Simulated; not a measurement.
# SmO3: one candidate of a structure search, part 4 of 4

Aim: relax a trial structure of SmO3 and see where it ends.

DFT PBE, scalar-relativistic, plane waves, PAW; 4f electrons in the core of a trivalent norm-conserving potential.

**5. Relaxation on the finer mesh**

The end of the coarse run is made exact in the group found at a tolerance of 0.06 Å and reduced to its primitive cell.

input.yaml

```yaml
crystal:
  lattice:
    - [4.0959077226, 0.0, 0.0]
    - [-2.0479538613, 3.5471601394, 0.0]
    - [0.0, 0.0, 4.4543925372]
  atoms:
    - { symbol: Sm, position: [0.3333333333, 0.6666666667, 0.5] }
    - { symbol: O, position: [0.3333333333, 0.6666666667, 0.0] }
    - { symbol: O, position: [0.6666666667, 0.3333333333, 0.6660031106] }
    - { symbol: O, position: [0.6666666667, 0.3333333333, 0.3339968894] }
basis:
  ecutwfc: 690
kpoints:
  mp_grid: { grid: [12, 12, 10] }
hamiltonian:
  xc: pbe
  pseudopotentials:
    kind: paw
    paw: { Sm: "pseudopotentials/pbe/nc/lanthanide_3plus/Sm.nc.paw" }
scf:
  occupations: { method: gaussian, width: 0.1 }
output:
  forces: true
  stress: true
  eigenvalues: true
relax:
  adjacent_minimum: "off"
  f_tol: 0.01
  max_steps: 80
  cell: { stress_tol: 0.05 }
```

The run is started by

```sh
dft run input.yaml --threads 1 --pin off --max-ram 2560MiB --backend cpu --events-out ev --progress --plain --runs-dir out
```

What it wrote:

```text
Warning: RAYON_NUM_THREADS=1 ignored (pool sized by the plan → 1); use --threads N
Sm: read from a norm-conserving record beside PAW files; such a site has no one-centre terms, and under a hybrid no exact exchange with its core (scaled_semilocal), whatever hamiltonian.pseudopotentials.frozen_core_exchange says
Engine: dft, x86_64-unknown-linux-gnu
Pseudopotentials: kind: paw
Pseudopotential: Sm, nc, valence charge 11, recommended cutoff 680.284656 eV (normal), <dir>
Pseudopotential: O, paw, valence charge 6, recommended cutoff 420 eV (normal), O.paw
Functional definition: PBE
  parameter kappa = 0.804
  parameter beta = 0.06672455060314922
  exchange = pbe_x(kappa = kappa, mu = beta*pi^2/3)
  correlation = pbe_c(beta = beta)
Crystal: 4 atoms, lattice volume = 64.717 Å³
Basis set: ecut = 690 eV, 2641 PW (Γ), exchange–correlation on 72×72×80 points (8 copies of the dense FFT grid, shifted against one another)
Bands: 19, of which v1, the nominal top of the filled ones, is band 15 counted from 1 (14 counted from 0)
Symmetry: 12 space group operations
Space group: P-6m2 (ITA 187), of the structure as read, at distance tolerance 4.0e-5 Å
k-points: 114 of 1440 (time reversal used)
Non-local potential: Sm, projectors of the file, l = 0: 2, l = 1: 2, l = 2: 2, l = 3: 1
Non-local potential: O, projectors of the file, l = 0: 2, l = 1: 2, l = 2: 1
PAW form: soft (Blöchl's): semilocal exchange-correlation on the pseudo side does not see the compensation charge
PAW one-centre angular grid: O, 110 points (default); XC on 64 Gauss nodes
Initial density: superposition of atomic densities (chi_scale 0.1, normalization cell, long waves kept (reshape's long-wave potential 0.01 eV rms))
Initial wavefunctions: pseudopotential atomic-orbital guess
Functional: x = pbe(κ = 0.804, μ = 0.2195149727645171), c = pbe(β = 0.06672455060314922)
SCF iter   1: F=—  HF=-2793.261448 eV  |F-HF|=—  |Δ(HF+E_count)|=         —  Δρ=1.03e-1  dr2=9.05e0  ethr=3.10e-3  ⟨swp⟩=6.1  Hψ=10990  notcnv=0
preconditioner: auto → LDOS  [metal: Δε(μ)=0.004 eV  Ē_g=14.219 eV  σ=0.100 eV  W_gap=0.02  n_scr=20 (ndim 8)  ℏωp=24.0 eV  f_vac=0.023  D(μ)=7.60/eV (n_scr^D=108)  β→1.0]
SCF iter   2: F=—  HF=-2791.407527 eV  |F-HF|=—  |Δ(HF+E_count)|=    1.85e0  Δρ=4.89e-2  dr2=1.77e0  ethr=3.10e-3  ⟨swp⟩=3.0  Hψ=6305  notcnv=0
SCF iter   3: F=—  HF=-2791.264645 eV  |F-HF|=—  |Δ(HF+E_count)|=   1.43e-1  Δρ=2.90e-2  dr2=7.46e-1  ethr=3.10e-3  ⟨swp⟩=2.0  Hψ=4438  notcnv=0
SCF iter   4: F=—  HF=-2791.176605 eV  |F-HF|=—  |Δ(HF+E_count)|=   8.80e-2  Δρ=1.23e-2  dr2=8.86e-2  ethr=2.57e-3  ⟨swp⟩=2.4  Hψ=3615  notcnv=0
SCF iter   5: F=—  HF=-2791.160808 eV  |F-HF|=—  |Δ(HF+E_count)|=   1.58e-2  Δρ=3.42e-3  dr2=7.83e-3  ethr=3.05e-4  ⟨swp⟩=2.4  Hψ=4393  notcnv=0
SCF iter   6: F=—  HF=-2791.159818 eV  |F-HF|=—  |Δ(HF+E_count)|=   9.90e-4  Δρ=7.08e-4  dr2=4.27e-4  ethr=2.70e-5  ⟨swp⟩=2.3  Hψ=3502  notcnv=0
SCF iter   7: F=—  HF=-2791.159801 eV  |F-HF|=—  |Δ(HF+E_count)|=   1.69e-5  Δρ=1.92e-4  dr2=1.15e-5  ethr=1.47e-6  ⟨swp⟩=2.6  Hψ=3441  notcnv=0
SCF iter   8: F=—  HF=-2791.159822 eV  |F-HF|=—  |Δ(HF+E_count)|=   2.14e-5  Δρ=4.56e-5  dr2=8.48e-7  ethr=3.97e-8  ⟨swp⟩=2.7  Hψ=3472  notcnv=0
SCF iter   9: F=-2791.159822 eV  HF=-2791.159822 eV  |F-HF|=4.63e-8  |Δ(HF+E_count)|=   2.86e-7  Δρ=1.66e-5  dr2=8.39e-8  ethr=3.45e-10  ⟨swp⟩=6.6  Hψ=11248  notcnv=0
SCF 1 converged in 9 iterations: F = -2791.159822 eV  dr2 = 8.39e-8
relax step   1: F+E_penalty+E_count = -2791.15982239 eV  Δ(F+E_penalty+E_count) = +0.000e0 eV  max|allowed force component| = 7.833e-2 eV/Å  Δτ_max = 0.0000 Å  P = +0.172 GPa  Ω = 64.717 Å³  (9 SCF iters, dr2 threshold 1.00e-7 eV, accepted)
Crystal: 4 atoms, lattice volume = 64.940 Å³
Initial density: handed on by an earlier stage of this run
Initial wavefunctions: those handed on with the density
iter 1 solved again at ethr=3.92e-6 eV; its pass at ethr=3.10e-3 eV (dr2=1.14e-3 eV) is discarded
SCF iter   1: F=—  HF=-2791.160485 eV  |F-HF|=—  |Δ(HF+E_count)|=         —  Δρ=1.55e-3  dr2=1.05e-3  ethr=3.92e-6  ⟨swp⟩=2.3  Hψ=13718  notcnv=0
preconditioner: auto → LDOS  [metal: Δε(μ)=0.001 eV  Ē_g=14.165 eV  σ=0.100 eV  W_gap=0.00  n_scr=20 (ndim 8)  ℏωp=23.9 eV  f_vac=0.150  D(μ)=3.19/eV (n_scr^D=22)  β→1.0]
SCF iter   2: F=—  HF=-2791.160396 eV  |F-HF|=—  |Δ(HF+E_count)|=   8.91e-5  Δρ=5.62e-4  dr2=2.70e-4  ethr=3.63e-6  ⟨swp⟩=2.1  Hψ=3019  notcnv=0
SCF iter   3: F=—  HF=-2791.160396 eV  |F-HF|=—  |Δ(HF+E_count)|=   2.04e-8  Δρ=3.77e-4  dr2=1.06e-4  ethr=9.31e-7  ⟨swp⟩=2.8  Hψ=3608  notcnv=0
SCF iter   4: F=—  HF=-2791.160378 eV  |F-HF|=—  |Δ(HF+E_count)|=   1.81e-5  Δρ=1.28e-4  dr2=1.22e-5  ethr=3.64e-7  ⟨swp⟩=2.7  Hψ=3225  notcnv=0
SCF iter   5: F=-2791.160376 eV  HF=-2791.160376 eV  |F-HF|=4.77e-9  |Δ(HF+E_count)|=   1.89e-6  Δρ=1.47e-5  dr2=9.59e-8  ethr=1.38e-9  ⟨swp⟩=4.9  Hψ=11348  notcnv=0
SCF 2 converged in 5 iterations: F = -2791.160376 eV  dr2 = 9.59e-8
relax step   2: F+E_penalty+E_count = -2791.16037607 eV  Δ(F+E_penalty+E_count) = -5.537e-4 eV  max|allowed force component| = 2.880e-2 eV/Å  Δτ_max = 0.0031 Å  P = -0.101 GPa  Ω = 64.940 Å³  energy of the carried Pulay correction = -9.534e-6 eV  (5 SCF iters, dr2 threshold 4.00e-7 eV, accepted)
Crystal: 4 atoms, lattice volume = 64.867 Å³
Basis set: ecut = 690 eV, 2617 PW (Γ), exchange–correlation on 72×72×80 points (8 copies of the dense FFT grid, shifted against one another)
iter 1 solved again at ethr=1.10e-7 eV; its pass at ethr=3.10e-3 eV (dr2=3.20e-5 eV) is discarded
SCF iter   1: F=—  HF=-2791.160394 eV  |F-HF|=—  |Δ(HF+E_count)|=         —  Δρ=2.41e-4  dr2=2.88e-5  ethr=1.10e-7  ⟨swp⟩=2.8  Hψ=13957  notcnv=0
preconditioner: auto → LDOS  [metal: Δε(μ)=0.006 eV  Ē_g=14.172 eV  σ=0.100 eV  W_gap=0.04  n_scr=20 (ndim 8)  ℏωp=24.0 eV  f_vac=0.148  D(μ)=3.19/eV (n_scr^D=22)  β→1.0]
SCF iter   2: F=—  HF=-2791.160415 eV  |F-HF|=—  |Δ(HF+E_count)|=   2.08e-5  Δρ=1.13e-4  dr2=1.06e-5  ethr=9.92e-8  ⟨swp⟩=2.7  Hψ=3468  notcnv=0
SCF iter   3: F=—  HF=-2791.160414 eV  |F-HF|=—  |Δ(HF+E_count)|=   9.48e-7  Δρ=6.77e-5  dr2=3.07e-6  ethr=3.65e-8  ⟨swp⟩=2.0  Hψ=2810  notcnv=0
SCF iter   4: F=—  HF=-2791.160414 eV  |F-HF|=—  |Δ(HF+E_count)|=   5.00e-7  Δρ=2.84e-5  dr2=5.79e-7  ethr=1.06e-8  ⟨swp⟩=2.5  Hψ=3489  notcnv=0
SCF iter   5: F=-2791.160414 eV  HF=-2791.160414 eV  |F-HF|=8.37e-10  |Δ(HF+E_count)|=   8.50e-8  Δρ=3.16e-6  dr2=4.61e-9  ethr=1.79e-10  ⟨swp⟩=3.9  Hψ=9634  notcnv=0
SCF 3 converged in 5 iterations: F = -2791.160414 eV  dr2 = 4.61e-9
relax step   3: F+E_penalty+E_count = -2791.16041377 eV  Δ(F+E_penalty+E_count) = -3.770e-5 eV  max|allowed force component| = 6.087e-3 eV/Å  Δτ_max = 0.0005 Å  P = -0.006 GPa  Ω = 64.867 Å³  energy of the carried Pulay correction = -6.426e-6 eV  (5 SCF iters, dr2 threshold 5.19e-8 eV, accepted)
Initial wavefunctions: pseudopotential atomic-orbital guess (no wavefunctions were taken with the density)
iter 1 solved again at ethr=8.40e-9 eV; its pass at ethr=3.10e-3 eV (dr2=2.44e-6 eV) is discarded
SCF iter   1: F=—  HF=-2791.160381 eV  |F-HF|=—  |Δ(HF+E_count)|=         —  Δρ=2.11e-5  dr2=1.06e-8  ethr=8.40e-9  ⟨swp⟩=5.4  Hψ=19916  notcnv=0
preconditioner: auto → LDOS  [metal: Δε(μ)=0.007 eV  Ē_g=14.173 eV  σ=0.100 eV  W_gap=0.04  n_scr=20 (ndim 8)  ℏωp=24.0 eV  f_vac=0.148  D(μ)=3.19/eV (n_scr^D=22)  β→1.0]
SCF iter   2: F=—  HF=-2791.160424 eV  |F-HF|=—  |Δ(HF+E_count)|=   4.27e-5  Δρ=3.04e-6  dr2=1.89e-9  ethr=3.66e-11  ⟨swp⟩=3.2  Hψ=4515  notcnv=0
SCF iter   3: F=—  HF=-2791.160424 eV  |F-HF|=—  |Δ(HF+E_count)|=   3.99e-9  Δρ=1.30e-6  dr2=7.83e-10  ethr=6.52e-12  ⟨swp⟩=2.1  Hψ=3432  notcnv=0
SCF iter   4: F=—  HF=-2791.160424 eV  |F-HF|=—  |Δ(HF+E_count)|=   1.96e-9  Δρ=4.52e-7  dr2=1.38e-10  ethr=2.70e-12  ⟨swp⟩=1.8  Hψ=2355  notcnv=0
SCF iter   5: F=-2791.160424 eV  HF=-2791.160424 eV  |F-HF|=5.68e-11  |Δ(HF+E_count)|=   1.89e-9  Δρ=2.02e-7  dr2=2.66e-11  ethr=1.00e-12  ⟨swp⟩=6.4  Hψ=9355  notcnv=0
SCF 4 converged in 5 iterations: F = -2791.160424 eV  dr2 = 2.66e-11
relax step   4: F+E_penalty+E_count = -2791.16042388 eV  Δ(F+E_penalty+E_count) = -1.011e-5 eV  max|allowed force component| = 6.121e-3 eV/Å  Δτ_max = 0.0000 Å  P = -0.006 GPa  Ω = 64.867 Å³  stress off target by 2.84e-2 GPa  SCF on the basis re-selected at this cell (its energy is not comparable with the rows above)  (5 SCF iters)
basis re-selected at this cell: Δ(F+E_penalty+E_count) = -1.011e-5 eV, ΔP = +0.000 GPa vs the last step (what re-selecting the basis moved, of the pressure what is left beyond the Pulay correction that the steps carried, after the strain that the cell walked since its last selection, with what the two solves' SCF thresholds leave and, on support functions, any second-order correction that the steps lacked; it is no measure of the basis error at this ecutwfc). This SCF's stress stands 2.84e-2 GPa from its target on what of the cell is left free (relax.cell.stress_tol is 5.00e-2 GPa) and its largest allowed force component is 6.12e-3 eV/Å (relax.f_tol is 1.00e-2 eV/Å): within both
SCF converged after 5 iterations
Free energy (F): -2791.160424 eV
Harris-Foulkes:  -2791.160424 eV  (|F-HF|=5.68e-11)
Internal energy: -2791.144484 eV  (E = F + TS)
E sigma→0 (E₀):  -2791.152454 eV
Entropy (-TS):   -0.015940 eV (-3.985 meV/atom)
Fermi energy:    5.651164 eV
--- Per-component energies (eV) ---
  E_band       = -174.659852
  E_kinetic    = 776.938183
  E_local      = -1840.768206  (includes V_loc(G=0)·N_el)
  E_nonlocal   = 178.797799
  E_hartree    = 640.827346
  E_xc         = -491.515773
  E_vxc        = -467.029967  (∫ρ·V_xc dr)
  E_paw        = -471.825833  (= ΣΔE_a)
  E_vpaw       = -104.253139  (= ΣTr[D̂ρ^β])
  E_aug_tail   = 0.000817  (compensation charges beyond the density's cutoff)
  E_ewald      = -1583.598816
  E_smearing   = -0.015940  (= −TS)
  E_closure    = 0.000000  (closes the sum)
  Σ components = -2791.160424   (vs F -2791.160424, Δ=0.00e0)
--- Forces (eV/Å), atoms counted from 1 ---
  atom   1  Sm    -0.00000000     0.00000000    -0.00000000
  atom   2  O     -0.00000000     0.00000000    -0.00000000
  atom   3  O      0.00000000    -0.00000000    -0.00612144
  atom   4  O      0.00000000    -0.00000000     0.00612144
  max |Σ_I F_I| component: 8.79e-17 eV/Å
--- Stress (GPa, compression-positive) ---
        0.005488       0.000000      -0.000000
        0.000000       0.005488       0.000000
       -0.000000       0.000000      -0.028383
  P = ⅓ Tr σ = -0.0058 GPa (-0.058 kbar)
--- Band table (eV; the first three rows and the last of 114) ---
  k-point 0: bands = ["-33.9211", "-16.1275", "-13.4663", "-13.4663", "-13.3472", "-10.0807", "-8.7442", "-0.0617", "0.2796", "0.2796", "4.5374", "4.5374", "5.2381", "5.2381", "5.6153", "8.6150", "10.8173", "11.6984", "11.6984"]
  k-point 1: bands = ["-33.9206", "-16.1244", "-13.4654", "-13.4654", "-13.4522", "-9.8998", "-8.7609", "-0.0142", "0.2865", "0.2865", "4.4181", "4.4181", "5.3081", "5.3081", "5.3164", "8.6476", "10.6767", "11.8016", "11.8016"]
  k-point 2: bands = ["-33.9193", "-16.1163", "-13.6902", "-13.4630", "-13.4630", "-9.4566", "-8.8010", "0.1058", "0.3046", "0.3046", "4.1771", "4.1771", "4.6027", "5.4213", "5.4213", "8.7329", "10.3226", "12.0690", "12.0690"]
  k-point 113: bands = ["-33.8882", "-16.8731", "-14.0066", "-13.6679", "-12.4883", "-9.2605", "-8.2940", "0.4565", "0.5549", "1.3017", "2.7372", "2.8382", "4.5236", "4.8253", "5.9871", "8.5313", "9.7632", "11.9374", "12.7256"]
--- Relaxed structure (3 steps of the walk, 3 accepted, 1 SCFs on fresh bases) ---
  F+E_penalty+E_count = -2791.16042388 eV   max|allowed force component| = 6.121e-3 eV/Å   (the final SCF, on the basis selected at the relaxed cell)
  cell:  # Å, volume = 64.8671 Å³
    - [4.093818007561775, -2.320049796195134e-19, 6.549320538255879e-35]
    - [-2.0469090037808875, 3.5453503930186927, 5.23315667635721e-35]
    - [7.122534613774191e-35, 1.0683801920661287e-34, 4.469274474222046]
  atoms:
    - { symbol: Sm, position: [0.33333333333333326, 0.6666666666666666, 0.49999999999999994] }
    - { symbol: O, position: [0.33333333333333326, 0.6666666666666666, 0.0] }
    - { symbol: O, position: [0.6666666666666666, 0.3333333333333333, 0.6651969329674117] }
    - { symbol: O, position: [0.6666666666666666, 0.3333333333333333, 0.3348030670325883] }
```

Wall time 41 s (1 thread of AMD EPYC 9R45 (Zen 5), shared host); peak memory 0.54 GiB.

Relaxation path:

| step | E - E(step 1) (eV/cell) | largest force component (eV/Å) | pressure (GPa) | volume (Å³) |
| --- | --- | --- | --- | --- |
| 1 | 0.0000 | 0.0783 | 0.17 | 64.72 |
| 2 | -0.0006 | 0.0288 | -0.10 | 64.94 |
| 3 | -0.0006 | 0.0061 | -0.01 | 64.87 |
| 4 | -0.0006 | 0.0061 | -0.01 | 64.87 |

Step 1 is the start. Step 4 repeats the geometry before it on a plane-wave basis chosen anew for that cell, so its energy need not be comparable with the rows above.

|  | before | after | change |
| --- | --- | --- | --- |
| a (Å) | 4.096 | 4.094 | -0.1 % |
| b (Å) | 4.096 | 4.094 | -0.1 % |
| c (Å) | 4.454 | 4.469 | +0.3 % |
| volume (Å³/atom) | 16.18 | 16.22 | +0.2 % |
| shortest distance (Å) | 1.479 | 1.477 | -0.2 % |
| space group (0.01 Å) | P-6m2 | P-6m2 | same |

The run keeps the 12 symmetry operations of the start, so it could not have lowered the symmetry.

**6. Summary of results**

This closing draws on all 4 parts. Changes of volume or cell count from the first structure of part 1.

```
                                                              quantity                                                                       value
                                symmetry at the end (tolerance 0.05 Å)                                                 space group P-6m2 (No. 187)
                                                     conventional cell  a = 4.094 Å, b = 4.094 Å, c = 4.469 Å, α = 90.00°, β = 90.00°, γ = 120.00°
                                                                volume                                                               16.22 Å³/atom
energy over the elements (uncorrected; H, N, O, F and Cl as molecules)                                                               -1.51 eV/atom
                                                       gap on the mesh                                                                none (metal)
```

**Reading.** The space group P-6m2 (No. 187) is kept, and the volume per atom grows by 1.0 % from the first guess. It lies below the elements, which doesn't yet make it stable: competing phases were not computed in this session. No finished test with a distortion of lower symmetry is shown, so the end may be a saddle point. The runs treat Sm without spin-orbit coupling. Spin polarisation is off in the runs that give these values; a magnetic solution could lie lower. The lanthanide's 4f electrons sit in the core of its potential, so it is trivalent by construction and shows no f bands or moments.
